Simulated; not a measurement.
# KNaICl (P4/mmm): scan of the energy under strain, by script

A script is to give a scan of the energy under strain; the system is KNaICl (P4/mmm).

Program: an electronic-structure code through its Python package. Level of theory: DFT LDA, plane waves, PAW. These are calculated values, not measurements.

## (1) The system

Symmetry: P4/mmm, No. 123, tetragonal system. Conventional cell: a = 4.510 Å, b = 4.510 Å, c = 6.819 Å, α = 90.00°, β = 90.00°, γ = 90.00°. K (site symmetry 4/mmm) is surrounded by 4 Cl at 3.19 Å and 2 I at 3.41 Å. Na (site symmetry 4/mmm) has 4 I at 3.19 Å and 2 Cl at 3.41 Å in its first shell of neighbours. I (site symmetry 4/mmm) has 4 Na at 3.19 Å and 2 K at 3.41 Å in its first shell of neighbours. Cl (site symmetry 4/mmm) has 4 K at 3.19 Å and 2 Na at 3.41 Å in its first shell of neighbours.

No structure file is read: the coordinates are typed or built in the script.

## (2) The code

knaicl_strain.py reads:

```python
# -*- coding: utf-8 -*-
"""A uniaxial strain scan of KNaICl."""

import dft
import numpy as np

vectors0 = np.array([
    [4.5104, 0.0, 0.0],
    [0.0, 4.5104, 0.0],
    [0.0, 0.0, 6.819064],
])
sites = [
    ("K", (0.5, 0.5, 0.5)),
    ("Na", (0.0, 0.0, 0.0)),
    ("I", (0.5, 0.5, 0.0)),
    ("Cl", (0.0, 0.0, 0.5)),
]


def on_lattice(cell):
    crystal = dft.Crystal(lattice=dft.Lattice.of(cell))
    for symbol, position in sites:
        crystal = crystal.atom(symbol, position)
    return crystal


def main():
    # clamped ions: the fractional positions stay as typed
    values = np.linspace(-0.03, 0.03, 5)
    energies = []
    for d in values:
        strain = np.diag([0, 0, d])
        cell = vectors0 @ (np.eye(3) + strain)
        model = (
            on_lattice(cell).calculation()
            .basis(420)
            .functional("LDA")
            .occupations("gaussian", width=0.02)
            .kpoints(4, 4, 4)
        )
        summary = model.run(threads=1).report
        energies.append(summary["free_energy_ev"] / len(sites))
        print(f"d = {d:+.4f}  F = {energies[-1]:.5f} eV/atom")
    energies = np.array(energies)

    for value, e in zip(values, energies):
        print(f"strain {value:7.3f}   E - Emin = {1000 * (e - energies.min()):9.3f} meV/atom")
    curvature = 2 * np.polyfit(values, energies, 3)[1]
    volume = abs(np.linalg.det(vectors0)) / len(sites)
    print(f"d2E/dd2 over the volume: {curvature / volume * 160.21766:.1f} GPa")


if __name__ == "__main__":
    main()
```

## (3) The run

The run is started by

```sh
> python knaicl_strain.py
```

The program printed:

```text
d = -0.0300  F = -2842.25462 eV/atom
d = -0.0150  F = -2842.25051 eV/atom
d = +0.0000  F = -2842.24524 eV/atom
d = +0.0150  F = -2842.23909 eV/atom
d = +0.0300  F = -2842.23230 eV/atom
strain  -0.030   E - Emin =     0.000 meV/atom
strain  -0.015   E - Emin =     4.115 meV/atom
strain   0.000   E - Emin =     9.382 meV/atom
strain   0.015   E - Emin =    15.532 meV/atom
strain   0.030   E - Emin =    22.323 meV/atom
d2E/dd2 over the volume: 18.3 GPa
```

It took 11 s on 1 thread of Arm Neoverse V2, shared host; peak memory 0.45 GiB.

## (4) The runs side by side

From the records of these 5 runs:

```tsv
run	strain	energy from run 1 (meV/atom)	SCF cycles	CPU time (s)
1	-0.030	0.00	6	2.1
2	-0.015	4.11	6	1.9
3	0.000	9.38	6	1.9
4	0.015	15.53	6	2
5	0.030	22.32	6	1.9
```

## (5) What came out

```
                  quantity           value
curvature under the strain        18.3 GPa
             runs compared               5
           range of energy  22.32 meV/atom
      lowest point, strain          -0.030
```

What this shows: Against the unstrained cell the energy per atom changes by -9.38 meV at one end of the scan and +12.94 meV at the other, and its second derivative over the volume is 18.3 GPa. The lowest row is an end of the scan, as the cell stands under stress. Caveats:
- The curvature belongs to this strain pattern and to the cell's stress; it equals a single elastic constant only for simple patterns.
- The structure comes from a database of computed cells and needn't be a stable or known phase.
- The ions keep their fractional positions (clamped ions).
